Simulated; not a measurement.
# A point defect in KBr: Fe on a K site, part 2 of 2

Aim: make an Fe on a K site in a supercell of 32 atoms of KBr, relax it, in the charges +1, 0, -1, and find its formation energy, moment and surroundings.

DFT PBE, scalar-relativistic, plane waves, PAW.

## Step 7: The output, continued: Fe on a K site (a), charge +1, atoms relaxed at the host's cell

The log, continued (excerpt; [...] marks lines left out):

```text
  atom   5  K     -0.00047071     0.00047071    -0.00000000
  atom   6  K      0.00000000    -0.00000000     0.00000000
  atom   7  K     -0.00000000     0.00047071    -0.00047071
  atom   8  K     -0.00047071    -0.00000000     0.00047071
  atom   9  K      0.00000000     0.00047071     0.00047071
  atom  10  K     -0.00047071     0.00000000    -0.00047071
  atom  11  K      0.00047071     0.00047071     0.00000000
  atom  12  K      0.00000000     0.00000000     0.00000000
[...]
--- Charged-cell corrections in eV (Makov–Payne, q = +1.000 e, ε = 5.656) ---
  F (periodic)     = -72133.282836  (uncorrected; the corrections below are reported, never added to it)
[...]
  F Makov-Payne    = -72132.937112  (F + E_corr1; no measured alignment; for a localised charge, not one spread in a band: unchecked)
[...]
     4      K      8.2804     0.0006
     5      K      8.2502     0.0033
     6      K      8.2804     0.0006
     7      K      8.2804     0.0006
     8      K      8.2804     0.0006
     9      K      8.2804     0.0006
    10      K      8.2804     0.0006
    11      K      8.2502     0.0033
    12      K      8.2804     0.0006
    13      K      8.2804     0.0006
    14      K      8.2804     0.0006
    15      K      8.2804     0.0006
    16     Br      7.5746     0.0625
    17     Br      7.6613     0.0005
    18     Br      7.6611     0.0006
    19     Br      7.5746     0.0625
    20     Br      7.5746     0.0625
    21     Br      7.6611     0.0006
    22     Br      7.6613     0.0005
    23     Br      7.5746     0.0625
    24     Br      7.6613     0.0005
    25     Br      7.5746     0.0625
    26     Br      7.6611     0.0006
    27     Br      7.6611     0.0006
    28     Br      7.5746     0.0625
    29     Br      7.6613     0.0005
    30     Br      7.6611     0.0006
    31     Br      7.6611     0.0006
  spilling = 0.003213 (of n_electrons = 262.000000)
```

Wall time 67 s (4 threads of an x86-64 CPU, shared host); peak memory 3.4 GiB.

Relaxation path:

```tsv
step	energy from step 1 (eV/cell)	largest force component (eV/Å)
1	0.0000	0.5162
2	-0.3000	0.1947
3	-0.3329	0.0503
4	-0.3349	0.0018
```

Step 1 is the start.

The largest move, 0.17 Å, is shared by several atoms, Br20 among them.

Total moment 4.00 μB. The largest moments inside atomic spheres (μB): Fe1 (3.54).

## Step 8: Charge state -1


The input, input.yaml:

```yaml
crystal:
  lattice:
    - [-6.6999344334, -6.6999344334, 6.6999344334]
    - [6.6999344334, 6.6999344334, 6.6999344334]
    - [-6.6999344334, 6.6999344334, -6.6999344334]
  atoms:
    - { symbol: Fe, position: [0.25, 0.5, 0.25], spin: 4.0 }
    - { symbol: K, position: [0.4951975369, 0.5, 0.0048024631] }
    - { symbol: K, position: [0.25, 0.7451975369, 0.0048024631] }
    - { symbol: K, position: [0.75, 0.5, 0.75] }
    - { symbol: K, position: [0.4951975369, 0.7451975369, 0.7403950738] }
    - { symbol: K, position: [0.25, 0.0, 0.75] }
    - { symbol: K, position: [0.0048024631, 0.5, 0.4951975369] }
    - { symbol: K, position: [0.7403950738, 0.7451975369, 0.4951975369] }
    - { symbol: K, position: [0.4951975369, -0.0096049262, 0.4951975369] }
    - { symbol: K, position: [0.25, 0.2548024631, 0.4951975369] }
    - { symbol: K, position: [0.0048024631, 0.7451975369, 0.25] }
    - { symbol: K, position: [0.75, 0.0, 0.25] }
    - { symbol: K, position: [0.4951975369, 0.2548024631, 0.25] }
    - { symbol: K, position: [0.0048024631, 0.0096049262, 0.0048024631] }
    - { symbol: K, position: [0.7596049262, 0.2548024631, 0.0048024631] }
    - { symbol: K, position: [0.0048024631, 0.2548024631, 0.7596049262] }
    - { symbol: Br, position: [0.0331335322, 0.5, 0.0331335322] }
    - { symbol: Br, position: [0.25, 0.5, 0.75] }
    - { symbol: Br, position: [0.0, 0.75, 0.75] }
    - { symbol: Br, position: [0.4668664678, 0.5, 0.4668664678] }
    - { symbol: Br, position: [0.25, 0.7168664678, 0.4668664678] }
    - { symbol: Br, position: [0.0, 0.0, 0.5] }
    - { symbol: Br, position: [0.75, 0.5, 0.25] }
    - { symbol: Br, position: [0.4668664678, 0.7168664678, 0.25] }
    - { symbol: Br, position: [0.25, 0.0, 0.25] }
    - { symbol: Br, position: [0.0331335322, 0.2831335322, 0.25] }
    - { symbol: Br, position: [0.75, 0.75, 0.0] }
    - { symbol: Br, position: [0.5, 0.0, 0.0] }
    - { symbol: Br, position: [0.25, 0.2831335322, 0.0331335322] }
    - { symbol: Br, position: [0.75, 0.0, 0.75] }
    - { symbol: Br, position: [0.5, 0.25, 0.75] }
    - { symbol: Br, position: [0.75, 0.25, 0.5] }
  host:
    lattice:
      - [0.0, 3.3499672167, 3.3499672167]
      - [3.3499672167, 0.0, 3.3499672167]
      - [3.3499672167, 3.3499672167, 0.0]
    atoms:
      - { symbol: K, position: [0.0, 0.0, 0.0] }
      - { symbol: Br, position: [0.5, 0.5, 0.5] }
total_charge: -1
basis:
  ecutwfc: 420
  xc_grid: 2
kpoints:
  mp_grid: { grid: [2, 2, 2], shift: [0.5, 0.5, 0.5] }
hamiltonian:
  xc: pbe
scf:
  occupations: { method: gaussian, width: 0.01 }
output:
  forces: true
  stress: false
  eigenvalues: true
  populations: true
  charged_corrections:
    defect_position: [0.25, 0.5, 0.25]
    epsilon: [[5.6559, 0.0, 0.0], [0.0, 5.6559, 0.0], [0.0, 0.0, 5.6559]]
magnetization:
  spin_polarized: true
relax:
  adjacent_minimum: "off"
  f_tol: 0.025
  max_steps: 45
```

The run is started by

```sh
dft run input.yaml --threads 4 --pin off --max-ram 6144MiB --backend cpu --events-out ev --progress --plain --runs-dir out
```

The log of the run (excerpt; [...] marks lines left out):

```text
Warning: RAYON_NUM_THREADS=4 ignored (pool sized by the plan → 4); use --threads N
[...]
[... 5 set-up lines as earlier in the session ...]
[...]
Crystal: 32 atoms, lattice volume = 1203.017 Å³
Basis set: ecut = 420 eV, 23455 PW (Γ), exchange–correlation on 160×160×160 points (8 copies of the dense FFT grid, shifted against one another)
Bands: 166, of which v1, the nominal top of the filled ones, is band 132 counted from 1 (131 counted from 0)
[... 2 set-up lines as earlier in the session ...]
Magnetic group: BNS 229.140 (UNI 1642), of the structure as read, at distance tolerance 1.1e-4 Å
k-points: 2 of 8
[...]
Starting moments: Σ|m| = 4 μB on 1 of 32 sites
[...]
SCF iter   1: F=—  HF=-72134.739230 eV  |F-HF|=—  |Δ(HF+E_count)|=         —  Δρ=1.74e-2 (↑1.72e-2 ↓1.74e-2)  dr2=3.21e1  dr2_m=5.20e-2  M=3.500 μB ∫|m|=4.156 μB  β_m=0.30  ethr=3.10e-3  ⟨swp⟩=8.8  Hψ=3060  notcnv=0  defer=18
[...]
spin=Collinear: Resta preconditioning applied to the charge; magnetization (m = ρ↑ − ρ↓) channel mixes plain (no charge-response kernel on spin).
[...]
spin=Collinear: Kerker preconditioning applied to the charge; magnetization (m = ρ↑ − ρ↓) channel mixes plain (no charge-response kernel on spin).
[...]
relax step   1: F+E_penalty+E_count = -72123.79833244 eV  Δ(F+E_penalty+E_count) = +0.000e0 eV  max|allowed force component| = 9.616e-2 eV/Å  Δτ_max = 0.0000 Å  (16 SCF iters, dr2 threshold 1.56e-5 eV, accepted)
[...]
relax step   2: F+E_penalty+E_count = -72123.81091925 eV  Δ(F+E_penalty+E_count) = -1.259e-2 eV  max|allowed force component| = 8.506e-2 eV/Å  Δτ_max = 0.0234 Å  (17 SCF iters, accepted)
[...]
```

## Step 9: The log goes on: Fe on a K site (a), charge -1, atoms relaxed at the host's cell

The log, continued (excerpt; [...] marks lines left out):

```text
SCF iter   1: F=—  HF=-72124.123732 eV  |F-HF|=—  |Δ(HF+E_count)|=         —  Δρ=2.87e-3 (↑2.87e-3 ↓2.81e-3)  dr2=1.36e0  dr2_m=1.54e-2  M=3.959 μB ∫|m|=3.988 μB  β_m=0.30  ethr=5.19e-4  ⟨swp⟩=1.0  Hψ=2471  notcnv=0  defer=33
[...]
spin=Collinear: Resta preconditioning applied to the charge; magnetization (m = ρ↑ − ρ↓) channel mixes plain (no charge-response kernel on spin).
[...]
spin=Collinear: Kerker preconditioning applied to the charge; magnetization (m = ρ↑ − ρ↓) channel mixes plain (no charge-response kernel on spin).
[...]
relax step   3: F+E_penalty+E_count = -72123.94151509 eV  Δ(F+E_penalty+E_count) = -1.306e-1 eV  max|allowed force component| = 2.368e-1 eV/Å  Δτ_max = 0.1818 Å  (16 SCF iters, accepted)
[...]
  atom   1  Fe     0.00000000    -0.00000000     0.00000000
  atom   2  K     -0.00000000    -0.00686833     0.00686833
  atom   3  K      0.00686833    -0.00000000     0.00686833
  atom   4  K     -0.00000000     0.00000000    -0.00000000
  atom   5  K     -0.00686833     0.00686833     0.00000000
  atom   6  K      0.00000000    -0.00000000     0.00000000
  atom   7  K      0.00000000     0.00686833    -0.00686833
  atom   8  K     -0.00686833     0.00000000     0.00686833
[...]
--- Charged-cell corrections in eV (Makov–Payne, q = -1.000 e, ε = 5.656) ---
  F (periodic)     = -72124.305782  (uncorrected; the corrections below are reported, never added to it)
[...]
  F Makov-Payne    = -72123.960058  (F + E_corr1; no measured alignment; for a localised charge, not one spread in a band: unchecked)
  no potential alignment in this run, which stands beside a crystal: run the host's input off dft write-host-input, and read the two finished runs by dft place-levels (neither reads a slab, a wire or a sheet, whose cell leaves a vacuum)
--- Band table (eV) ---
```

## Step 10: The output, continued: Fe on a K site (a), charge -1, atoms relaxed at the host's cell

The log, continued (excerpt; [...] marks lines left out):

```text
[...]
--- Relaxed structure (6 steps of the walk, 6 accepted, 0 SCFs on fresh bases) ---
  F+E_penalty+E_count = -72124.30578202 eV   max|allowed force component| = 1.161e-2 eV/Å
  atoms:
    - { symbol: Fe, position: [0.25000000000000006, 0.5, 0.25] }
    - { symbol: K, position: [0.4961569408354894, 0.5000000000000001, 0.0038430591645107017] }
    - { symbol: K, position: [0.2500000000000001, 0.7461569408354893, 0.0038430591645106926] }
    - { symbol: K, position: [0.7500000000000001, 0.5, 0.7500000000000001] }
    - { symbol: K, position: [0.4961569408354894, 0.7461569408354894, 0.7423138816709787] }
    - { symbol: K, position: [0.24999999999999994, 0.0, 0.75] }
    - { symbol: K, position: [0.0038430591645107043, 0.5000000000000001, 0.4961569408354894] }
    - { symbol: K, position: [0.7423138816709787, 0.7461569408354893, 0.49615694083548934] }
[...]
     4      K      8.2995    -0.0001
     5      K      8.3038     0.0007
     6      K      8.2995    -0.0001
     7      K      8.2995    -0.0001
     8      K      8.2995    -0.0001
     9      K      8.2995    -0.0001
    10      K      8.2995    -0.0001
    11      K      8.3038     0.0007
    12      K      8.2995    -0.0001
    13      K      8.2995    -0.0001
    14      K      8.2995    -0.0001
    15      K      8.2995    -0.0001
    16     Br      7.6686     0.0185
    17     Br      7.6738    -0.0001
    18     Br      7.6749     0.0001
    19     Br      7.6686     0.0185
    20     Br      7.6686     0.0185
    21     Br      7.6749     0.0001
    22     Br      7.6738    -0.0001
    23     Br      7.6686     0.0185
    24     Br      7.6738    -0.0001
    25     Br      7.6686     0.0185
    26     Br      7.6749     0.0001
    27     Br      7.6749     0.0001
    28     Br      7.6686     0.0185
    29     Br      7.6738    -0.0001
    30     Br      7.6749     0.0001
    31     Br      7.6749     0.0001
  spilling = 0.003471 (of n_electrons = 264.000000)
```

Run time: 2.5 min. Hardware: 4 threads of an x86-64 CPU, shared host; peak memory 3.4 GiB.

Step by step:

```tsv
step	energy from step 1 (eV/cell)	largest force component (eV/Å)
1	0.0000	0.0962
2	-0.0126	0.0851
3	-0.1432	0.2368
4	-0.4020	0.1763
5	-0.5035	0.0313
6	-0.5074	0.0116
```

Step 1 is the start.

The largest move, 0.58 Å, is shared by several atoms, Br17 among them.

The cell's moment is 4.00 μB; within the atoms' spheres the largest parts sit on Fe1 (3.66).

## Step 11: Formation energy and levels

| charge | E(defect cell) - E(host) (eV) | image and alignment correction (eV) | over the neutral state, Fermi level at the valence top (eV) | formation energy (eV) | moment over the host's (μB) | largest move (Å) | neighbours |
| --- | --- | --- | --- | --- | --- | --- | --- |
| +1 | -2941.215 | 0.177 | -3.287 | 2.44 | 4.00 | 0.62 | 6 Br at 2.73 Å |
| 0 | -2936.978 | 0.000 | 0.000 | 5.72 | 3.09 | 0.44 | 6 Br at 2.91 Å |
| -1 | -2932.236 | 0.280 | 4.248 | 9.97 | 4.00 | 0.13 | 6 Br at 3.48 Å |

Atoms are taken from and returned to the elements' standard states: K -1537.784 eV, Fe -4480.485 eV an atom at this level. Charged cells are corrected for image charges with the static dielectric tensor and aligned with the host's potential at far atoms (dft place-levels); the valence top of the host lies at 0.773 eV on the runs' scale, and no band-filling term is added.

```tsv
Fermi level (eV)	charge +1	charge 0	charge -1
0.00	2.44	5.72	9.97
1.08	3.52	5.72	8.89
2.16	4.59	5.72	7.81
3.24	5.67	5.72	6.73
4.32	6.75	5.72	5.65
```

## Step 12: Outcome

What follows sums up all 2 parts.

| quantity | value |
| --- | --- |
| formation energy, neutral | 5.72 eV |
| moment, neutral | 3.09 μB |
| nearest atoms after relaxation, one image of each, neutral | 6 Br at 2.91 Å |
| level (+1/0) above the valence top | 3.29 eV |
| level (0/-1) above the valence top | 4.25 eV |

In words: Forming the neutral defect takes 5.72 eV with the elements as reservoirs. The neutral defect changes the cell's moment by 3.09 μB (a fraction, from partly filled bands of the small cell). Among the charges computed the stable one is +1 at the valence top, changing to 0 at 3.29 eV, changing to -1 at 4.25 eV, in a gap of 4.32 eV. The alignment term, up to 0.17 eV here, is marked as doubtful by the program in a cell of this size. Levels are placed in the host's Kohn-Sham gap, which is usually too small at this level and squeezes them. A cell of 32 sites leaves finite-size errors of tenths of an eV, or more where the defect fills or empties host bands. A distortion of lower symmetry was not tried. Where the defect's electrons or holes spill into a band, band filling in so small a cell adds more.
